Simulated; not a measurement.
# Ta2H: one candidate of a structure search

The task: take a trial cell of Ta2H to zero force and stress.

Computed with an electronic-structure code (DFT PBE, scalar-relativistic, plane waves, PAW, unless a step's input says otherwise).

## (1) Starting point

The structure is hexagonal, space group P6_3/mmc (No. 194). Conventional cell: a = 4.064 Å, b = 4.064 Å, c = 4.957 Å, α = 90.00°, β = 90.00°, γ = 120.00°. Around Ta (site symmetry -3m) lie 8 Ta at 2.48 to 2.65 Å and 6 H at 2.65 Å. Ta (site symmetry -6m2) has 5 H at 2.35 to 2.48 Å and 6 Ta at 2.65 Å as nearest neighbours. Around H (site symmetry -6m2) lie 11 Ta at 2.35 to 2.65 Å.

Coordinates:

```xyz
6
Lattice="4.0643 0.0000 0.0000 -2.0322 3.5198 0.0000 0.0000 0.0000 4.9567" Properties=species:S:1:pos:R:3 pbc="T T T"
Ta    0.0000    0.0000    2.4784
Ta    0.0000    0.0000    0.0000
Ta    2.0322    1.1733    1.2392
Ta    0.0000    2.3465    3.7175
H     2.0322    1.1733    3.7175
H     0.0000    2.3465    1.2392
```

Recipe of the guess: species swapped into a database cell of Mn2Ge (P6_3/mmc, No. 194), with Ta on the Mn sites and H on the Ge sites. The dimensions are guesses.

## (2) A first look at the guess

input.yaml

```yaml
crystal:
  lattice:
    - [4.06434179, 0.0, 0.0]
    - [-2.03217089, 3.51982324, 0.0]
    - [0.0, 0.0, 4.95672349]
  atoms:
    - { symbol: Ta, position: [0.0, 0.0, 0.5] }
    - { symbol: Ta, position: [0.0, 0.0, 0.0] }
    - { symbol: Ta, position: [0.66666667, 0.33333333, 0.25] }
    - { symbol: Ta, position: [0.33333333, 0.66666667, 0.75] }
    - { symbol: H, position: [0.66666667, 0.33333333, 0.75] }
    - { symbol: H, position: [0.33333333, 0.66666667, 0.25] }
basis:
  ecutwfc: 420
kpoints:
  mp_grid: { grid: [6, 6, 4] }
hamiltonian:
  xc: pbe
scf:
  occupations: { method: gaussian, width: 0.1 }
  lower_state_search: "off"
output:
  forces: true
  stress: true
  eigenvalues: true
```

Command:

```sh
> dft run input.yaml --threads 1 --pin off --max-ram 2560MiB --backend cpu --events-out ev --progress --plain --runs-dir out
```

What it wrote, shortened:

```text
[...]
SCF converged after 6 iterations
Free energy (F): -39754.112013 eV
[...]
E sigma→0 (E₀):  -39754.104934 eV
Entropy (-TS):   -0.014157 eV (-2.359 meV/atom)
Fermi energy:    19.789555 eV
[...]
--- Forces (eV/Å), atoms counted from 1 ---
  atom   1  Ta    -0.00000000     0.00000000     0.00000000
  atom   2  Ta    -0.00000000    -0.00000000    -0.00000000
  atom   3  Ta    -0.00000000     0.00000000    -0.00000000
  atom   4  Ta     0.00000000    -0.00000000     0.00000000
  atom   5  H      0.00000000    -0.00000000    -0.00000000
  atom   6  H     -0.00000000     0.00000000     0.00000000
[...]
--- Stress (GPa, compression-positive) ---
       37.760742      -0.000000       0.000000
        0.000000      37.760742       0.000000
        0.000000       0.000000      48.946421
  P = ⅓ Tr σ = 41.4893 GPa (414.893 kbar)
--- Band table (eV; the first three rows and the last of 21) ---
[...]
```

It took 1.2 s on 1 thread of Intel Xeon 6975P-C (Granite Rapids), shared host; peak memory 0.39 GiB.

The probe gives pressure 41.5 GPa, largest force 0.00 eV/Å, gap on this mesh none (metal). A cheap, loose relaxation comes first.

## (3) A loose first relaxation

Changes to input.yaml since step 2:

```diff
@@ -25 +25,6 @@
   eigenvalues: true
+relax:
+  adjacent_minimum: "off"
+  f_tol: 0.04
+  max_steps: 70
+  cell: { stress_tol: 0.4 }
```

Command:

```sh
> dft run input.yaml --threads 1 --pin off --max-ram 2560MiB --backend cpu --events-out ev --progress --plain --runs-dir out
```

What it wrote:

```text
Warning: RAYON_NUM_THREADS=1 ignored (pool sized by the plan → 1); use --threads N
Engine: dft, x86_64-unknown-linux-gnu
Pseudopotentials: kind: paw
Pseudopotential: Ta, paw, valence charge 13, recommended cutoff 420 eV (normal), Ta.paw
Pseudopotential: H, paw, valence charge 1, recommended cutoff 420 eV (normal), H.paw
Functional definition: PBE
  parameter kappa = 0.804
  parameter beta = 0.06672455060314922
  exchange = pbe_x(kappa = kappa, mu = beta*pi^2/3)
  correlation = pbe_c(beta = beta)
Crystal: 6 atoms, lattice volume = 70.910 Å³
Basis set: ecut = 420 eV, 1385 PW (Γ), exchange–correlation on 60×60×72 points (8 copies of the dense FFT grid, shifted against one another)
Bands: 33, of which v1, the nominal top of the filled ones, is band 27 counted from 1 (26 counted from 0)
Symmetry: 24 space group operations
Space group: P63/mmc (ITA 194), of the structure as read, at distance tolerance 4.1e-5 Å
k-points: 21 of 144
Non-local potential: Ta, projectors of the file, l = 0: 3, l = 1: 2, l = 2: 2, l = 3: 1
Non-local potential: H, projectors of the file, l = 0: 2, l = 1: 1
PAW form: soft (Blöchl's): semilocal exchange-correlation on the pseudo side does not see the compensation charge
PAW one-centre angular grid: Ta, 590 points (default); XC on 64 Gauss nodes
PAW one-centre angular grid: H, 110 points (default); XC on 64 Gauss nodes
Initial density: superposition of atomic densities (neutral atoms: chi_scale 0, normalization atom), corrected by the library's trained network
Initial wavefunctions: pseudopotential atomic-orbital guess
Functional: x = pbe(κ = 0.804, μ = 0.2195149727645171), c = pbe(β = 0.06672455060314922)
SCF iter   1: F=—  HF=-39754.115225 eV  |F-HF|=—  |Δ(HF+E_count)|=         —  Δρ=6.25e-3  dr2=2.85e-2  ethr=1.77e-3  ⟨swp⟩=5.1  Hψ=2814  notcnv=0  defer=1
preconditioner: auto → Kerker (q_TF=auto, 2.607 Å⁻¹)  [metal: Δε(μ)=0.032 eV  Ē_g=5.079 eV  σ=0.100 eV  W_gap=0.18  n_scr=22 (ndim 8)  ℏωp=20.7 eV  f_vac=0.000  D(μ)=2.80/eV (n_scr^D=22)]
SCF iter   2: F=—  HF=-39754.112767 eV  |F-HF|=—  |Δ(HF+E_count)|=   2.46e-3  Δρ=3.53e-3  dr2=7.12e-3  ethr=5.29e-5  ⟨swp⟩=1.0  Hψ=861  notcnv=0  defer=1
SCF iter   3: F=—  HF=-39754.112076 eV  |F-HF|=—  |Δ(HF+E_count)|=   6.91e-4  Δρ=8.72e-4  dr2=6.58e-4  ethr=1.32e-5  ⟨swp⟩=2.1  Hψ=884  notcnv=0  defer=1
SCF iter   4: F=—  HF=-39754.112001 eV  |F-HF|=—  |Δ(HF+E_count)|=   7.49e-5  Δρ=2.13e-4  dr2=1.73e-5  ethr=1.22e-6  ⟨swp⟩=2.0  Hψ=896  notcnv=0  defer=1
SCF iter   5: F=—  HF=-39754.112013 eV  |F-HF|=—  |Δ(HF+E_count)|=   1.12e-5  Δρ=2.21e-5  dr2=2.47e-7  ethr=3.21e-8  ⟨swp⟩=2.5  Hψ=1019  notcnv=0  defer=1
SCF iter   6: F=-39754.112013 eV  HF=-39754.112013 eV  |F-HF|=3.13e-10  |Δ(HF+E_count)|=   1.93e-8  Δρ=3.88e-6  dr2=6.63e-9  ethr=1.85e-10  ⟨swp⟩=8.8  Hψ=2860  notcnv=0
SCF 1 converged in 6 iterations: F = -39754.112013 eV  dr2 = 6.63e-9
relax step   1: F+E_penalty+E_count = -39754.11201261 eV  Δ(F+E_penalty+E_count) = +0.000e0 eV  max|allowed force component| = 3.547e-17 eV/Å  Δτ_max = 0.0000 Å  P = +41.489 GPa  Ω = 70.910 Å³  (6 SCF iters, dr2 threshold 1.00e-7 eV, accepted)
[... from here on, the SCF cycles and remarks between the steps are left out ...]
relax step   2: F+E_penalty+E_count = -39755.56379135 eV  Δ(F+E_penalty+E_count) = -1.452e0 eV  max|allowed force component| = 4.164e-17 eV/Å  Δτ_max = 0.0000 Å  P = +10.894 GPa  Ω = 80.176 Å³  energy of the carried Pulay correction = -6.143e-3 eV  (6 SCF iters, dr2 threshold 6.00e-7 eV, accepted)
relax step   3: F+E_penalty+E_count = -39755.75937720 eV  Δ(F+E_penalty+E_count) = -1.956e-1 eV  max|allowed force component| = 3.162e-17 eV/Å  Δτ_max = 0.0000 Å  P = +2.161 GPa  Ω = 84.070 Å³  energy of the carried Pulay correction = -8.525e-3 eV  (6 SCF iters, dr2 threshold 6.00e-7 eV, accepted)
relax step   4: F+E_penalty+E_count = -39755.81093617 eV  Δ(F+E_penalty+E_count) = -5.156e-2 eV  max|allowed force component| = 2.177e-17 eV/Å  Δτ_max = 0.0000 Å  P = -0.622 GPa  Ω = 85.489 Å³  energy of the carried Pulay correction = -9.386e-3 eV  (6 SCF iters, dr2 threshold 6.00e-7 eV, accepted)
relax step   5: F+E_penalty+E_count = -39755.86045695 eV  Δ(F+E_penalty+E_count) = -4.952e-2 eV  max|allowed force component| = 1.602e-17 eV/Å  Δτ_max = 0.0000 Å  P = -1.519 GPa  Ω = 86.016 Å³  energy of the carried Pulay correction = -9.746e-3 eV  (6 SCF iters, dr2 threshold 6.00e-7 eV, accepted)
relax step   6: F+E_penalty+E_count = -39755.92121560 eV  Δ(F+E_penalty+E_count) = -6.076e-2 eV  max|allowed force component| = 3.084e-17 eV/Å  Δτ_max = 0.0000 Å  P = -0.200 GPa  Ω = 85.436 Å³  energy of the carried Pulay correction = -9.492e-3 eV  (6 SCF iters, dr2 threshold 6.00e-7 eV, accepted)
relax step   7: F+E_penalty+E_count = -39755.97667199 eV  Δ(F+E_penalty+E_count) = -5.546e-2 eV  max|allowed force component| = 6.174e-18 eV/Å  Δτ_max = 0.0000 Å  P = +0.369 GPa  Ω = 85.076 Å³  energy of the carried Pulay correction = -9.363e-3 eV  (6 SCF iters, dr2 threshold 6.00e-7 eV, accepted)
relax step   8: F+E_penalty+E_count = -39756.07589410 eV  Δ(F+E_penalty+E_count) = -9.922e-2 eV  max|allowed force component| = 2.591e-17 eV/Å  Δτ_max = 0.0000 Å  P = +0.611 GPa  Ω = 84.522 Å³  energy of the carried Pulay correction = -9.125e-3 eV  (6 SCF iters, dr2 threshold 6.00e-7 eV, accepted)
relax step   9: F+E_penalty+E_count = -39756.25061092 eV  Δ(F+E_penalty+E_count) = -1.747e-1 eV  max|allowed force component| = 5.385e-18 eV/Å  Δτ_max = 0.0000 Å  P = +0.774 GPa  Ω = 83.732 Å³  energy of the carried Pulay correction = -8.747e-3 eV  (6 SCF iters, dr2 threshold 6.00e-7 eV, accepted)
relax step  10: F+E_penalty+E_count = -39756.44681984 eV  Δ(F+E_penalty+E_count) = -1.962e-1 eV  max|allowed force component| = 6.939e-18 eV/Å  Δτ_max = 0.0000 Å  P = +0.255 GPa  Ω = 82.758 Å³  energy of the carried Pulay correction = -8.255e-3 eV  (6 SCF iters, dr2 threshold 6.00e-7 eV, accepted)
relax step  11: F+E_penalty+E_count = -39756.62913322 eV  Δ(F+E_penalty+E_count) = -1.823e-1 eV  max|allowed force component| = 1.620e-17 eV/Å  Δτ_max = 0.0000 Å  P = -0.258 GPa  Ω = 81.463 Å³  energy of the carried Pulay correction = -7.561e-3 eV  (6 SCF iters, dr2 threshold 6.00e-7 eV, accepted)
relax step  12: F+E_penalty+E_count = -39756.71778136 eV  Δ(F+E_penalty+E_count) = -8.865e-2 eV  max|allowed force component| = 3.239e-17 eV/Å  Δτ_max = 0.0000 Å  P = +0.617 GPa  Ω = 79.270 Å³  energy of the carried Pulay correction = -6.297e-3 eV  (6 SCF iters, dr2 threshold 6.00e-7 eV, accepted)
relax step  13: F+E_penalty+E_count = -39756.71812252 eV  Δ(F+E_penalty+E_count) = -3.412e-4 eV  max|allowed force component| = 1.158e-17 eV/Å  Δτ_max = 0.0000 Å  P = +0.040 GPa  Ω = 79.424 Å³  energy of the carried Pulay correction = -6.397e-3 eV  (3 SCF iters, dr2 threshold 6.00e-7 eV, accepted)
relax step  14: F+E_penalty+E_count = -39757.39697443 eV  Δ(F+E_penalty+E_count) = -6.789e-1 eV  max|allowed force component| = 1.158e-17 eV/Å  Δτ_max = 0.0000 Å  P = +8.048 GPa  Ω = 79.424 Å³  stress off target by 2.29e1 GPa  SCF on the basis re-selected at this cell (its energy is not comparable with the rows above)  (6 SCF iters)
relax step  15: F+E_penalty+E_count = -39757.74922396 eV  Δ(F+E_penalty+E_count) = -3.522e-1 eV  max|allowed force component| = 2.771e-17 eV/Å  Δτ_max = 0.0000 Å  P = +6.303 GPa  Ω = 79.737 Å³  energy of the carried Pulay correction = -1.713e-4 eV  (6 SCF iters, dr2 threshold 6.00e-7 eV, accepted)
relax step  16: F+E_penalty+E_count = -39758.06730453 eV  Δ(F+E_penalty+E_count) = -3.181e-1 eV  max|allowed force component| = 1.860e-17 eV/Å  Δτ_max = 0.0000 Å  P = +4.545 GPa  Ω = 80.035 Å³  energy of the carried Pulay correction = -3.361e-4 eV  (5 SCF iters, dr2 threshold 6.00e-7 eV, accepted)
relax step  17: F+E_penalty+E_count = -39758.30199587 eV  Δ(F+E_penalty+E_count) = -2.347e-1 eV  max|allowed force component| = 2.311e-17 eV/Å  Δτ_max = 0.0000 Å  P = +4.014 GPa  Ω = 79.908 Å³  energy of the carried Pulay correction = -2.188e-4 eV  (5 SCF iters, dr2 threshold 6.00e-7 eV, accepted)
relax step  18: F+E_penalty+E_count = -39758.46365528 eV  Δ(F+E_penalty+E_count) = -1.617e-1 eV  max|allowed force component| = 1.356e-17 eV/Å  Δτ_max = 0.0000 Å  P = +1.293 GPa  Ω = 81.062 Å³  energy of the carried Pulay correction = -9.777e-4 eV  (5 SCF iters, dr2 threshold 6.00e-7 eV, accepted)
relax step  19: F+E_penalty+E_count = -39758.56005888 eV  Δ(F+E_penalty+E_count) = -9.640e-2 eV  max|allowed force component| = 5.558e-17 eV/Å  Δτ_max = 0.0000 Å  P = +3.157 GPa  Ω = 80.369 Å³  energy of the carried Pulay correction = -4.615e-4 eV  (6 SCF iters, dr2 threshold 6.00e-7 eV, accepted)
relax step  20: F+E_penalty+E_count = -39758.63022132 eV  Δ(F+E_penalty+E_count) = -7.016e-2 eV  max|allowed force component| = 1.561e-17 eV/Å  Δτ_max = 0.0000 Å  P = +0.544 GPa  Ω = 81.554 Å³  energy of the carried Pulay correction = -1.264e-3 eV  (6 SCF iters, dr2 threshold 6.00e-7 eV, accepted)
relax step  21: F+E_penalty+E_count = -39758.66687758 eV  Δ(F+E_penalty+E_count) = -3.666e-2 eV  max|allowed force component| = 3.622e-17 eV/Å  Δτ_max = 0.0000 Å  P = +1.407 GPa  Ω = 81.350 Å³  energy of the carried Pulay correction = -1.081e-3 eV  (6 SCF iters, dr2 threshold 6.00e-7 eV, accepted)
relax step  22: F+E_penalty+E_count = -39758.82162349 eV  Δ(F+E_penalty+E_count) = -1.547e-1 eV  max|allowed force component| = 2.067e-17 eV/Å  Δτ_max = 0.0000 Å  P = +3.183 GPa  Ω = 80.746 Å³  energy of the carried Pulay correction = -6.185e-4 eV  (6 SCF iters, dr2 threshold 6.00e-7 eV, accepted)
relax step  23: F+E_penalty+E_count = -39759.04392886 eV  Δ(F+E_penalty+E_count) = -2.223e-1 eV  max|allowed force component| = 1.002e-16 eV/Å  Δτ_max = 0.0000 Å  P = +6.819 GPa  Ω = 79.462 Å³  energy of the carried Pulay correction = +2.799e-4 eV  (6 SCF iters, dr2 threshold 6.00e-7 eV, accepted)
relax step  24: F+E_penalty+E_count = -39759.18700176 eV  Δ(F+E_penalty+E_count) = -1.431e-1 eV  max|allowed force component| = 9.714e-17 eV/Å  Δτ_max = 0.0000 Å  P = +6.953 GPa  Ω = 79.448 Å³  energy of the carried Pulay correction = +3.252e-4 eV  (6 SCF iters, dr2 threshold 6.00e-7 eV, accepted)
relax step  25: F+E_penalty+E_count = -39759.26142030 eV  Δ(F+E_penalty+E_count) = -7.442e-2 eV  max|allowed force component| = 4.934e-17 eV/Å  Δτ_max = 0.0000 Å  P = +0.772 GPa  Ω = 81.818 Å³  energy of the carried Pulay correction = -1.282e-3 eV  (6 SCF iters, dr2 threshold 6.00e-7 eV, accepted)
relax step  26: F+E_penalty+E_count = -39759.26194250 eV  Δ(F+E_penalty+E_count) = -5.222e-4 eV  max|allowed force component| = 6.245e-17 eV/Å  Δτ_max = 0.0000 Å  P = -0.047 GPa  Ω = 82.140 Å³  energy of the carried Pulay correction = -1.522e-3 eV  (6 SCF iters, dr2 threshold 6.00e-7 eV, accepted)
relax step  27: F+E_penalty+E_count = -39759.41675461 eV  Δ(F+E_penalty+E_count) = -1.548e-1 eV  max|allowed force component| = 6.165e-17 eV/Å  Δτ_max = 0.0000 Å  P = +1.913 GPa  Ω = 82.140 Å³  stress off target by 5.76e0 GPa  SCF on the basis re-selected at this cell (its energy is not comparable with the rows above)  (6 SCF iters)
relax step  28: F+E_penalty+E_count = -39759.44895788 eV  Δ(F+E_penalty+E_count) = -3.220e-2 eV  max|allowed force component| = 1.003e-16 eV/Å  Δτ_max = 0.0000 Å  P = +0.240 GPa  Ω = 83.175 Å³  energy of the carried Pulay correction = -7.723e-4 eV  (6 SCF iters, dr2 threshold 6.00e-7 eV, accepted)
relax step  29: F+E_penalty+E_count = -39759.44951046 eV  Δ(F+E_penalty+E_count) = -5.526e-4 eV  max|allowed force component| = 8.905e-17 eV/Å  Δτ_max = 0.0000 Å  P = -0.122 GPa  Ω = 83.419 Å³  energy of the carried Pulay correction = -9.610e-4 eV  (6 SCF iters, dr2 threshold 6.00e-7 eV, accepted)
relax step  30: F+E_penalty+E_count = -39759.45068003 eV  Δ(F+E_penalty+E_count) = -1.170e-3 eV  max|allowed force component| = 8.905e-17 eV/Å  Δτ_max = 0.0000 Å  P = -0.119 GPa  Ω = 83.419 Å³  stress off target by 2.60e-1 GPa  SCF on the basis re-selected at this cell (its energy is not comparable with the rows above)  (7 SCF iters)
basis re-selected at this cell: Δ(F+E_penalty+E_count) = -1.170e-3 eV, ΔP = +0.003 GPa vs the last step (what re-selecting the basis moved, of the pressure what is left beyond the Pulay correction that the steps carried, after the strain that the cell walked since its last selection, with what the two solves' SCF thresholds leave and, on support functions, any second-order correction that the steps lacked; it is no measure of the basis error at this ecutwfc). This SCF's stress stands 2.60e-1 GPa from its target on what of the cell is left free (relax.cell.stress_tol is 4.00e-1 GPa) and its largest allowed force component is 8.90e-17 eV/Å (relax.f_tol is 4.00e-2 eV/Å): within both
SCF converged after 7 iterations
Free energy (F): -39759.450680 eV
Harris-Foulkes:  -39759.450680 eV  (|F-HF|=1.46e-11)
Internal energy: -39759.422310 eV  (E = F + TS)
E sigma→0 (E₀):  -39759.436495 eV
Entropy (-TS):   -0.028370 eV (-4.728 meV/atom)
Fermi energy:    16.451060 eV
--- Per-component energies (eV) ---
  E_band       = -538.709594
  E_kinetic    = 1488.235495
  E_local      = -2497.319690  (includes V_loc(G=0)·N_el)
  E_nonlocal   = 58.527472
  E_hartree    = 850.782892
  E_xc         = -890.758150
  E_vxc        = -837.974527  (∫ρ·V_xc dr)
  E_paw        = -33586.367473  (= ΣΔE_a)
  E_vpaw       = -451.741980  (= ΣTr[D̂ρ^β])
  E_aug_tail   = -0.002149  (compensation charges beyond the density's cutoff)
  E_ewald      = -5182.520708
  E_smearing   = -0.028370  (= −TS)
  E_closure    = 0.000000  (closes the sum)
  Σ components = -39759.450680   (vs F -39759.450680, Δ=0.00e0)
--- Forces (eV/Å), atoms counted from 1 ---
  atom   1  Ta    -0.00000000    -0.00000000     0.00000000
  atom   2  Ta    -0.00000000     0.00000000     0.00000000
  atom   3  Ta     0.00000000     0.00000000    -0.00000000
  atom   4  Ta    -0.00000000     0.00000000     0.00000000
  atom   5  H     -0.00000000     0.00000000     0.00000000
  atom   6  H      0.00000000     0.00000000    -0.00000000
  max |Σ_I F_I| component: 3.72e-17 eV/Å
--- Stress (GPa, compression-positive) ---
       -0.049002       0.000000      -0.000000
        0.000000      -0.049002       0.000000
       -0.000000       0.000000      -0.259663
  P = ⅓ Tr σ = -0.1192 GPa (-1.192 kbar)
--- Band table (eV; the first three rows and the last of 21) ---
  k-point 0: bands = ["-51.3520", "-51.3485", "-51.1934", "-51.1898", "-18.1150", "-17.8584", "-17.7050", "-17.5171", "-17.5171", "-17.4945", "-17.4945", "-17.4444", "-17.4444", "-17.4318", "-17.4214", "-17.4214", "6.6376", "7.1257", "10.5150", "10.6899", "15.0166", "15.6434", "15.7475", "16.2692", "16.2692", "16.3207", "16.5668", "16.5668", "16.9322", "16.9322", "17.3608", "17.3608", "19.0189"]
[... 3 lines left out ...]
--- Relaxed structure (27 steps of the walk, 27 accepted, 3 SCFs on fresh bases) ---
  F+E_penalty+E_count = -39759.45068003 eV   max|allowed force component| = 8.905e-17 eV/Å   (the final SCF, on the basis selected at the relaxed cell)
  cell:  # Å, volume = 83.4186 Å³
    - [3.0591969529567375, -2.172834181225319e-9, 6.235646386741289e-17]
    - [-1.529598474596639, 2.6493422775268995, -3.11782318953506e-17]
    - [7.604767639295407e-17, 2.8623294413755605e-32, 10.292421036620263]
  atoms:
    - { symbol: Ta, position: [-1.5407439555097887e-33, -8.528580421273622e-34, 0.49999999999999994] }
    - { symbol: Ta, position: [-1.2201189203779498e-33, -1.1674788747782311e-33, 2.729455524876167e-35] }
    - { symbol: Ta, position: [0.6666666666666665, 0.33333333333333326, 0.24999999999999997] }
    - { symbol: Ta, position: [0.33333333333333326, 0.6666666666666666, 0.7499999999999999] }
    - { symbol: H, position: [0.6666666666666665, 0.33333333333333326, 0.7499999999999999] }
    - { symbol: H, position: [0.33333333333333326, 0.6666666666666666, 0.24999999999999997] }
```

Wall time 44 s (1 thread of Intel Xeon 6975P-C (Granite Rapids), shared host); peak memory 0.42 GiB.

Relaxation path:

| step | E - E(step 1) (eV/cell) | largest force component (eV/Å) | pressure (GPa) | volume (Å³) |
| --- | --- | --- | --- | --- |
| 1 | 0.0000 | 0.0000 | 41.49 | 70.91 |
| 2 | -1.4518 | 0.0000 | 10.89 | 80.18 |
| 3 | -1.6474 | 0.0000 | 2.16 | 84.07 |
| 4 | -1.6989 | 0.0000 | -0.62 | 85.49 |
| 5 | -1.7484 | 0.0000 | -1.52 | 86.02 |
| 6 | -1.8092 | 0.0000 | -0.20 | 85.44 |
| 7 | -1.8647 | 0.0000 | 0.37 | 85.08 |
| 8 | -1.9639 | 0.0000 | 0.61 | 84.52 |
| 9 | -2.1386 | 0.0000 | 0.77 | 83.73 |
| 10 | -2.3348 | 0.0000 | 0.26 | 82.76 |
| 11 | -2.5171 | 0.0000 | -0.26 | 81.46 |
| 12 | -2.6058 | 0.0000 | 0.62 | 79.27 |
| 13 | -2.6061 | 0.0000 | 0.04 | 79.42 |
| 14 | -3.2850 | 0.0000 | 8.05 | 79.42 |
| 15 | -3.6372 | 0.0000 | 6.30 | 79.74 |
| 16 | -3.9553 | 0.0000 | 4.54 | 80.03 |
| 17 | -4.1900 | 0.0000 | 4.01 | 79.91 |
| 18 | -4.3516 | 0.0000 | 1.29 | 81.06 |
| 19 | -4.4480 | 0.0000 | 3.16 | 80.37 |
| 20 | -4.5182 | 0.0000 | 0.54 | 81.55 |
| 21 | -4.5549 | 0.0000 | 1.41 | 81.35 |
| 22 | -4.7096 | 0.0000 | 3.18 | 80.75 |
| 23 | -4.9319 | 0.0000 | 6.82 | 79.46 |
| 24 | -5.0750 | 0.0000 | 6.95 | 79.45 |
| 25 | -5.1494 | 0.0000 | 0.77 | 81.82 |
| 26 | -5.1499 | 0.0000 | -0.05 | 82.14 |
| 27 | -5.3047 | 0.0000 | 1.91 | 82.14 |
| 28 | -5.3369 | 0.0000 | 0.24 | 83.17 |
| 29 | -5.3375 | 0.0000 | -0.12 | 83.42 |
| 30 | -5.3387 | 0.0000 | -0.12 | 83.42 |

Step 1 is the start. Steps 14, 27, 30 each repeat the geometry before them on a plane-wave basis chosen anew, so the energy can jump there without any move.

|  | before | after | change |
| --- | --- | --- | --- |
| a (Å) | 4.064 | 3.059 | -24.7 % |
| b (Å) | 4.064 | 3.059 | -24.7 % |
| c (Å) | 4.957 | 10.292 | +107.6 % |
| volume (Å³/atom) | 11.82 | 13.90 | +17.6 % |
| shortest distance (Å) | 2.347 | 1.766 | -24.7 % |
| space group (0.01 Å) | P6_3/mmc | P6_3/mmc | same |

Forces and stress were held to the start's 24 operations: a distortion of lower symmetry was not tested.

(Continued in part 2 of 2.)
